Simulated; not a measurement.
# BaY2F8: the cell at several levels of theory

Cell and atoms of BaY2F8 in the database structure are relaxed in turn with PBE and r2SCAN.

Program: an electronic-structure code. PAW datasets, plane waves, zero pressure. The values are computed, spin-unpolarised, and not measurements.

### 1 The structure to begin with

Space group C2/m (No. 12), monoclinic; conventional cell a = 6.980 Å, b = 10.513 Å, c = 4.266 Å, β = 99.8°, 14.02 Å³ an atom. 

As a file:

```cif
data_structure
_symmetry_space_group_name_H-M 'P 1'
_symmetry_Int_Tables_number 1
_cell_length_a 6.3093
_cell_length_b 6.3093
_cell_length_c 4.2655
_cell_angle_alpha 95.376
_cell_angle_beta 95.376
_cell_angle_gamma 112.836
_cell_volume 154.23
loop_
_atom_site_label
_atom_site_type_symbol
_atom_site_fract_x
_atom_site_fract_y
_atom_site_fract_z
_atom_site_occupancy
Ba1 Ba 0.00000 0.00000 0.50000 1
Y1 Y 0.32403 0.67597 0.00000 1
Y2 Y 0.67597 0.32403 0.00000 1
F1 F 0.67258 0.95262 0.93649 1
F2 F 0.95262 0.67258 0.93649 1
F3 F 0.60806 0.60806 0.27767 1
F4 F 0.74065 0.25935 0.50000 1
F5 F 0.25935 0.74065 0.50000 1
F6 F 0.39194 0.39194 0.72233 1
F7 F 0.04738 0.32742 0.06351 1
F8 F 0.32742 0.04738 0.06351 1
```

### 2 Relaxation with PBE

Contents of input.yaml:

```yaml
crystal:
  lattice:
    - [3.4898676481, -5.25628752, 0.0]
    - [3.4898676481, 5.25628752, 0.0]
    - [-0.7225620536, 0.0, 4.2038714837]
  atoms:
    - { symbol: Ba, position: [0.0, 0.0, 0.5] }
    - { symbol: "Y", position: [0.32403314, 0.67596686, 0.0] }
    - { symbol: "Y", position: [0.67596686, 0.32403314, 0.0] }
    - { symbol: F, position: [0.67258458, 0.9526228, 0.93648854] }
    - { symbol: F, position: [0.9526228, 0.67258458, 0.93648854] }
    - { symbol: F, position: [0.60805586, 0.60805586, 0.27766625] }
    - { symbol: F, position: [0.7406519, 0.2593481, 0.5] }
    - { symbol: F, position: [0.2593481, 0.7406519, 0.5] }
    - { symbol: F, position: [0.39194414, 0.39194414, 0.72233375] }
    - { symbol: F, position: [0.0473772, 0.32741542, 0.06351146] }
    - { symbol: F, position: [0.32741542, 0.0473772, 0.06351146] }
kpoints:
  mp_grid: { grid: [4, 4, 6] }
hamiltonian:
  xc: pbe
scf:
  occupations: { method: fermi_dirac, width: 0.02 }
relax:
  f_tol: 0.005
  cell: {}
```

Log:

```text
Engine: dft, x86_64-unknown-linux-gnu
Pseudopotentials: kind: paw
Pseudopotential: Ba, paw, valence charge 10, recommended cutoff 420 eV (normal), Ba.paw
Pseudopotential: Y, paw, valence charge 11, recommended cutoff 420 eV (normal), Y.paw
Pseudopotential: F, paw, valence charge 7, recommended cutoff 420 eV (normal), F.paw
Functional definition: PBE
  parameter kappa = 0.804
  parameter beta = 0.06672455060314922
  exchange = pbe_x(kappa = kappa, mu = beta*pi^2/3)
  correlation = pbe_c(beta = beta)
Crystal: 11 atoms, lattice volume = 154.230 Å³
Basis set: ecut = 420 eV, 3013 PW (Γ), exchange–correlation on 90×90×60 points (8 copies of the dense FFT grid, shifted against one another)
Bands: 55, of which v1, the nominal top of the filled ones, is band 44 counted from 1 (43 counted from 0)
Symmetry: 4 space group operations
Space group: C2/m (ITA 12), of the structure as read, at distance tolerance 5.4e-5 Å
k-points: 34 of 96
Non-local potential: Ba, projectors of the file, l = 0: 3, l = 1: 2, l = 2: 2, l = 3: 2
Non-local potential: Y, projectors of the file, l = 0: 3, l = 1: 2, l = 2: 2, l = 3: 1
Non-local potential: F, projectors of the file, l = 0: 2, l = 1: 2, l = 2: 1
PAW form: soft (Blöchl's): semilocal exchange-correlation on the pseudo side does not see the compensation charge
PAW one-centre angular grid: Ba, 194 points (default); XC on 64 Gauss nodes
PAW one-centre angular grid: Y, 590 points (default); XC on 64 Gauss nodes
PAW one-centre angular grid: F, 110 points (default); XC on 64 Gauss nodes
Initial density: superposition of atomic densities (neutral atoms: chi_scale 0, normalization atom), corrected by the library's trained network
Initial wavefunctions: pseudopotential atomic-orbital guess
Functional: x = pbe(κ = 0.804, μ = 0.2195149727645171), c = pbe(β = 0.06672455060314922)
SCF iter   1: F=—  HF=-20136.471267 eV  |F-HF|=—  |Δ(HF+E_count)|=         —  Δρ=1.09e-3  dr2=6.75e-4  ethr=1.77e-3  ⟨swp⟩=6.9  Hψ=8152  notcnv=0  defer=4
preconditioner: auto → Resta (q_TF=auto, 2.485 Å⁻¹)  ε∞=3.5  [insulator: Δε(μ)=7.292 eV  Ē_g=17.445 eV  σ=0.020 eV  W_gap=1.00  n_scr=42 (ndim 8)  ℏωp=27.4 eV  f_vac=0.063  D(μ)=0.00/eV (n_scr^D=0)  ε∞_Penn≈3.5]
SCF iter   2: F=—  HF=-20136.474157 eV  |F-HF|=—  |Δ(HF+E_count)|=   2.89e-3  Δρ=6.86e-4  dr2=3.96e-4  ethr=7.67e-7  ⟨swp⟩=2.9  Hψ=4560  notcnv=0  defer=158
SCF iter   3: F=—  HF=-20136.474933 eV  |F-HF|=—  |Δ(HF+E_count)|=   7.77e-4  Δρ=2.82e-4  dr2=9.05e-5  ethr=4.50e-7  ⟨swp⟩=2.0  Hψ=2629  notcnv=0  defer=158
SCF iter   4: F=—  HF=-20136.475059 eV  |F-HF|=—  |Δ(HF+E_count)|=   1.26e-4  Δρ=1.04e-4  dr2=8.61e-6  ethr=1.03e-7  ⟨swp⟩=2.1  Hψ=3029  notcnv=0  defer=158
SCF iter   5: F=—  HF=-20136.475061 eV  |F-HF|=—  |Δ(HF+E_count)|=   2.18e-6  Δρ=4.08e-5  dr2=1.79e-6  ethr=9.79e-9  ⟨swp⟩=2.0  Hψ=3052  notcnv=0  defer=158
SCF iter   6: F=—  HF=-20136.475062 eV  |F-HF|=—  |Δ(HF+E_count)|=   6.60e-7  Δρ=2.56e-5  dr2=6.30e-7  ethr=2.03e-9  ⟨swp⟩=2.0  Hψ=3064  notcnv=0  defer=158
SCF iter   7: F=-20136.475062 eV  HF=-20136.475062 eV  |F-HF|=3.06e-9  |Δ(HF+E_count)|=   1.87e-8  Δρ=3.82e-6  dr2=3.15e-8  ethr=1.14e-10  ⟨swp⟩=3.3  Hψ=8002  notcnv=0
SCF 1 converged in 7 iterations: F = -20136.475062 eV  dr2 = 3.15e-8
relax step   1: F+E_penalty+E_count = -20136.47506187 eV  Δ(F+E_penalty+E_count) = +0.000e0 eV  max|allowed force component| = 8.047e-2 eV/Å  Δτ_max = 0.0000 Å  P = +2.972 GPa  Ω = 154.230 Å³  (7 SCF iters, dr2 threshold 1.00e-7 eV, accepted)
Crystal: 11 atoms, lattice volume = 161.993 Å³
Basis set: ecut = 420 eV, 3163 PW (Γ), exchange–correlation on 90×90×60 points (8 copies of the dense FFT grid, shifted against one another)
Initial density: handed on by an earlier stage of this run
Initial wavefunctions: those handed on with the density
iter 1 solved again at ethr=3.63e-5 eV; its pass at ethr=3.10e-3 eV (dr2=3.20e-2 eV) is discarded
SCF iter   1: F=—  HF=-20136.473368 eV  |F-HF|=—  |Δ(HF+E_count)|=         —  Δρ=4.09e-3  dr2=3.24e-2  ethr=3.63e-5  ⟨swp⟩=3.6  Hψ=9080  notcnv=0  defer=1
preconditioner: auto → Resta (q_TF=auto, 2.464 Å⁻¹)  ε∞=3.4  [insulator: Δε(μ)=7.256 eV  Ē_g=17.232 eV  σ=0.020 eV  W_gap=1.00  n_scr=42 (ndim 8)  ℏωp=26.7 eV  f_vac=0.082  D(μ)=0.00/eV (n_scr^D=0)  ε∞_Penn≈3.4]
SCF iter   2: F=—  HF=-20136.464698 eV  |F-HF|=—  |Δ(HF+E_count)|=   8.67e-3  Δρ=2.30e-3  dr2=9.94e-3  ethr=3.63e-5  ⟨swp⟩=3.1  Hψ=3312  notcnv=0  defer=2
SCF iter   3: F=—  HF=-20136.462137 eV  |F-HF|=—  |Δ(HF+E_count)|=   2.56e-3  Δρ=1.30e-3  dr2=2.19e-3  ethr=1.13e-5  ⟨swp⟩=3.2  Hψ=3468  notcnv=0  defer=2
SCF iter   4: F=—  HF=-20136.461803 eV  |F-HF|=—  |Δ(HF+E_count)|=   3.34e-4  Δρ=3.05e-4  dr2=1.86e-4  ethr=2.49e-6  ⟨swp⟩=2.0  Hψ=3276  notcnv=0  defer=4
SCF iter   5: F=—  HF=-20136.461731 eV  |F-HF|=—  |Δ(HF+E_count)|=   7.24e-5  Δρ=5.52e-5  dr2=5.14e-6  ethr=2.11e-7  ⟨swp⟩=2.0  Hψ=2956  notcnv=0  defer=4
SCF iter   6: F=-20136.461738 eV  HF=-20136.461739 eV  |F-HF|=4.65e-7  |Δ(HF+E_count)|=   7.98e-6  Δρ=3.11e-5  dr2=9.86e-7  ethr=1.25e-9  ⟨swp⟩=5.1  Hψ=6804  notcnv=0
SCF 2 converged in 6 iterations: F = -20136.461738 eV  dr2 = 9.86e-7
relax step   2: F+E_penalty+E_count = -20136.46173816 eV  Δ(F+E_penalty+E_count) = +1.332e-2 eV  max|allowed force component| = 1.031e-1 eV/Å  Δτ_max = 0.0314 Å  P = -1.506 GPa  Ω = 161.993 Å³  energy of the carried Pulay correction = -2.800e-2 eV  (6 SCF iters, dr2 threshold 1.10e-6 eV, accepted)
Crystal: 11 atoms, lattice volume = 158.752 Å³
Basis set: ecut = 420 eV, 3107 PW (Γ), exchange–correlation on 90×90×60 points (8 copies of the dense FFT grid, shifted against one another)
iter 1 solved again at ethr=7.94e-6 eV; its pass at ethr=3.10e-3 eV (dr2=6.99e-3 eV) is discarded
SCF iter   1: F=—  HF=-20136.499760 eV  |F-HF|=—  |Δ(HF+E_count)|=         —  Δρ=2.35e-3  dr2=6.94e-3  ethr=7.94e-6  ⟨swp⟩=3.9  Hψ=9010  notcnv=0  defer=1
preconditioner: auto → Resta (q_TF=auto, 2.473 Å⁻¹)  ε∞=3.5  [insulator: Δε(μ)=7.165 eV  Ē_g=17.248 eV  σ=0.020 eV  W_gap=1.00  n_scr=42 (ndim 8)  ℏωp=27.0 eV  f_vac=0.067  D(μ)=0.00/eV (n_scr^D=0)  ε∞_Penn≈3.5]
SCF iter   2: F=—  HF=-20136.498070 eV  |F-HF|=—  |Δ(HF+E_count)|=   1.69e-3  Δρ=1.20e-3  dr2=1.89e-3  ethr=7.88e-6  ⟨swp⟩=2.3  Hψ=3045  notcnv=0
SCF iter   3: F=—  HF=-20136.497668 eV  |F-HF|=—  |Δ(HF+E_count)|=   4.02e-4  Δρ=5.18e-4  dr2=4.13e-4  ethr=2.15e-6  ⟨swp⟩=2.0  Hψ=2916  notcnv=0
SCF iter   4: F=—  HF=-20136.497526 eV  |F-HF|=—  |Δ(HF+E_count)|=   1.42e-4  Δρ=1.43e-4  dr2=3.98e-5  ethr=4.69e-7  ⟨swp⟩=2.0  Hψ=2909  notcnv=0
SCF iter   5: F=-20136.497534 eV  HF=-20136.497533 eV  |F-HF|=9.96e-7  |Δ(HF+E_count)|=   7.44e-6  Δρ=2.80e-5  dr2=9.80e-7  ethr=1.25e-9  ⟨swp⟩=3.9  Hψ=8372  notcnv=0
SCF 3 converged in 5 iterations: F = -20136.497534 eV  dr2 = 9.80e-7
relax step   3: F+E_penalty+E_count = -20136.49753429 eV  Δ(F+E_penalty+E_count) = -3.580e-2 eV  max|allowed force component| = 2.333e-2 eV/Å  Δτ_max = 0.0211 Å  P = +0.014 GPa  Ω = 158.752 Å³  energy of the carried Pulay correction = -1.648e-2 eV  (5 SCF iters, dr2 threshold 1.10e-6 eV, accepted)
[... 10 lines left out ...]
relax step   4: F+E_penalty+E_count = -20136.49823040 eV  Δ(F+E_penalty+E_count) = -6.961e-4 eV  max|allowed force component| = 1.185e-2 eV/Å  Δτ_max = 0.0035 Å  P = +0.031 GPa  Ω = 158.631 Å³  energy of the carried Pulay correction = -1.604e-2 eV  (5 SCF iters, dr2 threshold 3.40e-8 eV, accepted)
[... 10 lines left out ...]
relax step   5: F+E_penalty+E_count = -20136.49821884 eV  Δ(F+E_penalty+E_count) = +1.156e-5 eV  max|allowed force component| = 1.370e-2 eV/Å  Δτ_max = 0.0022 Å  P = -0.002 GPa  Ω = 158.653 Å³  energy of the carried Pulay correction = -1.612e-2 eV  (6 SCF iters, dr2 threshold 1.19e-8 eV, accepted)
[... 9 lines left out ...]
relax step   6: F+E_penalty+E_count = -20136.49823395 eV  Δ(F+E_penalty+E_count) = -1.511e-5 eV  max|allowed force component| = 1.043e-3 eV/Å  Δτ_max = 0.0007 Å  P = -0.001 GPa  Ω = 158.652 Å³  energy of the carried Pulay correction = -1.612e-2 eV  (5 SCF iters, dr2 threshold 1.17e-8 eV, accepted)
[... 10 lines left out ...]
relax step   7: F+E_penalty+E_count = -20136.51815121 eV  Δ(F+E_penalty+E_count) = -1.992e-2 eV  max|allowed force component| = 1.238e-3 eV/Å  Δτ_max = 0.0000 Å  P = +0.261 GPa  Ω = 158.652 Å³  stress off target by 2.92e-1 GPa  SCF on the basis re-selected at this cell (its energy is not comparable with the rows above)  (7 SCF iters)
[... 11 lines left out ...]
relax step   8: F+E_penalty+E_count = -20136.51687639 eV  Δ(F+E_penalty+E_count) = +1.275e-3 eV  max|allowed force component| = 1.627e-3 eV/Å  Δτ_max = 0.0025 Å  P = +0.021 GPa  Ω = 159.124 Å³  energy of the carried Pulay correction = -1.712e-3 eV  (5 SCF iters, dr2 threshold 2.14e-7 eV, accepted)
iter 1 solved again at ethr=2.17e-7 eV; its pass at ethr=3.10e-3 eV (dr2=1.91e-4 eV) is discarded
SCF iter   1: F=—  HF=-20136.518495 eV  |F-HF|=—  |Δ(HF+E_count)|=         —  Δρ=3.67e-5  dr2=2.78e-7  ethr=2.17e-7  ⟨swp⟩=3.0  Hψ=13678  notcnv=0
preconditioner: auto → Resta (q_TF=auto, 2.472 Å⁻¹)  ε∞=3.4  [insulator: Δε(μ)=7.199 eV  Ē_g=17.257 eV  σ=0.020 eV  W_gap=1.00  n_scr=42 (ndim 8)  ℏωp=27.0 eV  f_vac=0.070  D(μ)=0.00/eV (n_scr^D=0)  ε∞_Penn≈3.4]
SCF iter   2: F=—  HF=-20136.518583 eV  |F-HF|=—  |Δ(HF+E_count)|=   8.82e-5  Δρ=1.66e-5  dr2=8.70e-8  ethr=3.16e-10  ⟨swp⟩=2.1  Hψ=3347  notcnv=0
SCF iter   3: F=—  HF=-20136.518585 eV  |F-HF|=—  |Δ(HF+E_count)|=   1.97e-6  Δρ=7.55e-6  dr2=1.29e-8  ethr=9.88e-11  ⟨swp⟩=2.5  Hψ=2562  notcnv=0
SCF iter   4: F=—  HF=-20136.518586 eV  |F-HF|=—  |Δ(HF+E_count)|=   4.34e-7  Δρ=5.22e-7  dr2=5.32e-10  ethr=1.47e-11  ⟨swp⟩=2.0  Hψ=2664  notcnv=0
SCF iter   5: F=—  HF=-20136.518586 eV  |F-HF|=—  |Δ(HF+E_count)|=  8.51e-10  Δρ=4.88e-7  dr2=2.71e-10  ethr=1.00e-12  ⟨swp⟩=5.1  Hψ=6949  notcnv=0
SCF iter   6: F=-20136.518586 eV  HF=-20136.518586 eV  |F-HF|=3.64e-12  |Δ(HF+E_count)|=  6.18e-11  Δρ=1.27e-7  dr2=1.74e-11  ethr=1.00e-12  ⟨swp⟩=3.0  Hψ=6924  notcnv=0
SCF 9 converged in 6 iterations: F = -20136.518586 eV  dr2 = 1.74e-11
relax step   9: F+E_penalty+E_count = -20136.51858562 eV  Δ(F+E_penalty+E_count) = -1.709e-3 eV  max|allowed force component| = 1.666e-3 eV/Å  Δτ_max = 0.0000 Å  P = +0.031 GPa  Ω = 159.124 Å³  stress off target by 4.21e-2 GPa  SCF on the basis re-selected at this cell (its energy is not comparable with the rows above)  (6 SCF iters)
basis re-selected at this cell: Δ(F+E_penalty+E_count) = -1.709e-3 eV, ΔP = +0.011 GPa vs the last step (what re-selecting the basis moved, of the pressure what is left beyond the Pulay correction that the steps carried, after the strain that the cell walked since its last selection, with what the two solves' SCF thresholds leave and, on support functions, any second-order correction that the steps lacked; it is no measure of the basis error at this ecutwfc). This SCF's stress stands 4.21e-2 GPa from its target on what of the cell is left free (relax.cell.stress_tol is 5.00e-2 GPa) and its largest allowed force component is 1.67e-3 eV/Å (relax.f_tol is 5.00e-3 eV/Å): within both
SCF converged after 6 iterations
Free energy (F): -20136.518586 eV
Harris-Foulkes:  -20136.518586 eV  (|F-HF|=3.64e-12)
Internal energy: -20136.518586 eV  (E = F + TS)
E sigma→0 (E₀):  -20136.518586 eV
Fermi energy:    8.045257 eV
--- Per-component energies (eV) ---
  E_band       = -471.214228
  E_kinetic    = 2433.732427
  E_local      = -6079.294784  (includes V_loc(G=0)·N_el)
  E_nonlocal   = 741.822317
  E_hartree    = 2231.152235
  E_xc         = -1159.086035
  E_vxc        = -1359.472361  (∫ρ·V_xc dr)
  E_paw        = -12480.371042  (= ΣΔE_a)
  E_vpaw       = -670.323012  (= ΣTr[D̂ρ^β])
  E_aug_tail   = 0.016598  (compensation charges beyond the density's cutoff)
  E_ewald      = -5824.490302
  E_smearing   = -0.000000  (= −TS)
  E_closure    = -0.000000  (closes the sum)
  Σ components = -20136.518586   (vs F -20136.518586, Δ=0.00e0)
--- Forces (eV/Å), atoms counted from 1 ---
  atom   1  Ba    -0.00000000     0.00000000     0.00000000
  atom   2  Y     -0.00000000    -0.00030135     0.00000000
  atom   3  Y      0.00000000     0.00030135    -0.00000000
  atom   4  F     -0.00022387     0.00118063    -0.00011461
  atom   5  F     -0.00022387    -0.00118063    -0.00011461
  atom   6  F     -0.00166586    -0.00000000    -0.00104188
  atom   7  F     -0.00000000    -0.00036430     0.00000000
  atom   8  F      0.00000000     0.00036430    -0.00000000
  atom   9  F      0.00166586     0.00000000     0.00104188
  atom  10  F      0.00022387     0.00118063     0.00011461
  atom  11  F      0.00022387    -0.00118063     0.00011461
  max |Σ_I F_I| component: 4.34e-19 eV/Å
--- Stress (GPa, compression-positive) ---
        0.037209       0.000000       0.005516
        0.000000       0.020382      -0.000000
        0.005516      -0.000000       0.035805
  P = ⅓ Tr σ = 0.0311 GPa (0.311 kbar)
--- Band table (eV; the first three rows and the last of 34) ---
  k-point 0: bands = ["-34.2975", "-34.2689", "-18.9409", "-16.3581", "-16.3047", "-16.0197", "-15.7292", "-15.7284", "-15.4422", "-15.4355", "-15.3860", "-14.3419", "-14.0009", "-13.7840", "-13.6126", "-13.2450", "-13.1818", "-4.0931", "-4.0455", "-4.0019", "1.4687", "1.9329", "1.9837", "1.9930", "2.2094", "2.3681", "2.4759", "2.5961", "2.7278", "2.7466", "2.9153", "2.9772", "3.2969", "3.3141", "3.3855", "3.5105", "3.5894", "3.7188", "3.7741", "3.8608", "3.8895", "4.0449", "4.1439", "4.3183", "11.6339", "12.2083", "12.3482", "12.5992", "12.7411", "12.9389", "13.6090", "13.6451", "13.6803", "13.7839", "13.9754"]
  k-point 1: bands = ["-34.2960", "-34.2675", "-18.9286", "-16.3520", "-16.3187", "-16.0723", "-16.0163", "-15.6602", "-15.6348", "-15.5827", "-15.1958", "-14.0423", "-13.9532", "-13.6465", "-13.5952", "-13.2267", "-13.1729", "-4.1118", "-4.0660", "-4.0523", "1.5470", "1.6860", "1.9511", "2.0996", "2.1065", "2.2329", "2.4293", "2.6239", "2.7410", "2.8453", "3.0078", "3.1485", "3.2279", "3.2716", "3.3188", "3.5562", "3.6220", "3.6575", "3.6909", "3.8722", "3.9126", "4.0123", "4.1112", "4.2864", "11.8512", "12.2831", "12.5653", "12.6957", "12.8945", "13.0877", "13.3161", "13.4222", "13.5974", "14.0361", "14.2080"]
  k-point 2: bands = ["-34.2930", "-34.2646", "-18.9038", "-16.4536", "-16.4090", "-16.2170", "-16.1852", "-15.7781", "-15.6510", "-15.6348", "-15.1429", "-13.9355", "-13.7338", "-13.4785", "-13.3797", "-13.1363", "-13.1295", "-4.1697", "-4.1479", "-4.0854", "1.5489", "1.7264", "1.8078", "1.8681", "2.1186", "2.2513", "2.4114", "2.5490", "2.6089", "2.8094", "3.0689", "3.1451", "3.1790", "3.3732", "3.3965", "3.4697", "3.5557", "3.6467", "3.7807", "3.7833", "3.9475", "3.9862", "4.0499", "4.3019", "12.1844", "12.3774", "12.3857", "13.0220", "13.2037", "13.3635", "13.4358", "13.6919", "13.8123", "14.1658", "14.3176"]
  k-point 33: bands = ["-34.2795", "-34.2751", "-18.8858", "-16.5474", "-16.4830", "-16.4131", "-16.4082", "-15.7565", "-15.3217", "-15.2960", "-15.2583", "-14.0694", "-14.0264", "-13.2251", "-13.1637", "-13.1602", "-13.0434", "-4.1943", "-4.1488", "-4.1082", "1.5491", "1.6026", "1.6335", "1.9013", "2.1139", "2.1577", "2.3488", "2.3642", "2.6821", "2.7272", "2.9465", "3.0893", "3.0926", "3.3229", "3.4625", "3.6205", "3.6447", "3.7467", "3.8004", "3.8476", "3.9476", "3.9773", "4.1301", "4.4352", "12.3186", "12.4323", "12.7858", "12.8920", "13.1413", "13.1584", "13.4702", "13.9824", "14.1111", "14.4358", "14.4788"]
--- Relaxed structure (7 steps of the walk, 7 accepted, 2 SCFs on fresh bases) ---
  F+E_penalty+E_count = -20136.51858562 eV   max|allowed force component| = 1.666e-3 eV/Å   (the final SCF, on the basis selected at the relaxed cell)
  cell:  # Å, volume = 159.1245 Å³
    - [3.52563808094542, -5.2993227792727025, 0.005872945616660118]
    - [3.52563808094542, 5.2993227792727025, 0.005872945616660118]
    - [-0.7228936560928277, 3.0402453737984858e-33, 4.25721949522303]
  atoms:
    - { symbol: Ba, position: [0.0, 0.0, 0.5] }
    - { symbol: Y, position: [0.32387396866288437, 0.6761260313371156, 0.0] }
    - { symbol: Y, position: [0.6761260313371156, 0.32387396866288437, 0.0] }
    - { symbol: F, position: [0.6722222789108692, 0.9533964760778724, 0.937243336265747] }
    - { symbol: F, position: [0.9533964760778724, 0.6722222789108692, 0.937243336265747] }
    - { symbol: F, position: [0.6088865999497136, 0.6088865999497136, 0.2743551046017608] }
    - { symbol: F, position: [0.740577023987326, 0.25942297601267406, 0.5000000000000001] }
    - { symbol: F, position: [0.25942297601267406, 0.740577023987326, 0.5000000000000001] }
    - { symbol: F, position: [0.39111340005028644, 0.39111340005028644, 0.7256448953982395] }
    - { symbol: F, position: [0.04660352392212765, 0.32777772108913095, 0.06275666373425295] }
    - { symbol: F, position: [0.32777772108913095, 0.04660352392212765, 0.06275666373425295] }
```

Wall time 29 s (1 × NVIDIA H100 80GB HBM3 with 2 threads of AMD EPYC 7R13 (Zen 3), shared host); peak host memory 1.1 GiB.

Ionic steps:

```
step  energy change (meV/atom)  largest force (eV/Å)  pressure (GPa)  volume (Å³/atom)
   1                       0.0                0.0805            2.97            14.021
   2                       1.2                0.1031           -1.51            14.727
   3                      -2.0                0.0233            0.01            14.432
   4                      -2.1                0.0118            0.03            14.421
   5                      -2.1                0.0137            0.00            14.423
   6                      -2.1                0.0010            0.00            14.423
   7                      -3.9                0.0012            0.26            14.423
   8                      -3.8                0.0016            0.02            14.466
   9                      -4.0                0.0017            0.03            14.466
```

Steps 7, 9 solve the same cell on a plane-wave basis chosen anew, so the energy can jump there without a move.

The table lists every geometry solved, with passes on a fresh basis, whose energies don't compare exactly with the rows above.

|  | before | after | change |
| --- | --- | --- | --- |
| a (Å) | 6.980 | 7.051 | +1.03 % |
| b (Å) | 10.513 | 10.599 | +0.82 % |
| c (Å) | 4.266 | 4.318 | +1.23 % |
| β (°) | 99.753 | 99.542 | -0.21 % |
| volume (Å³/atom) | 14.021 | 14.466 | +3.17 % |
| shortest distance (Å) | 2.239 | 2.265 | +1.16 % |
| space group | C2/m | C2/m | same |

(Part 1 of 2 ends here.)
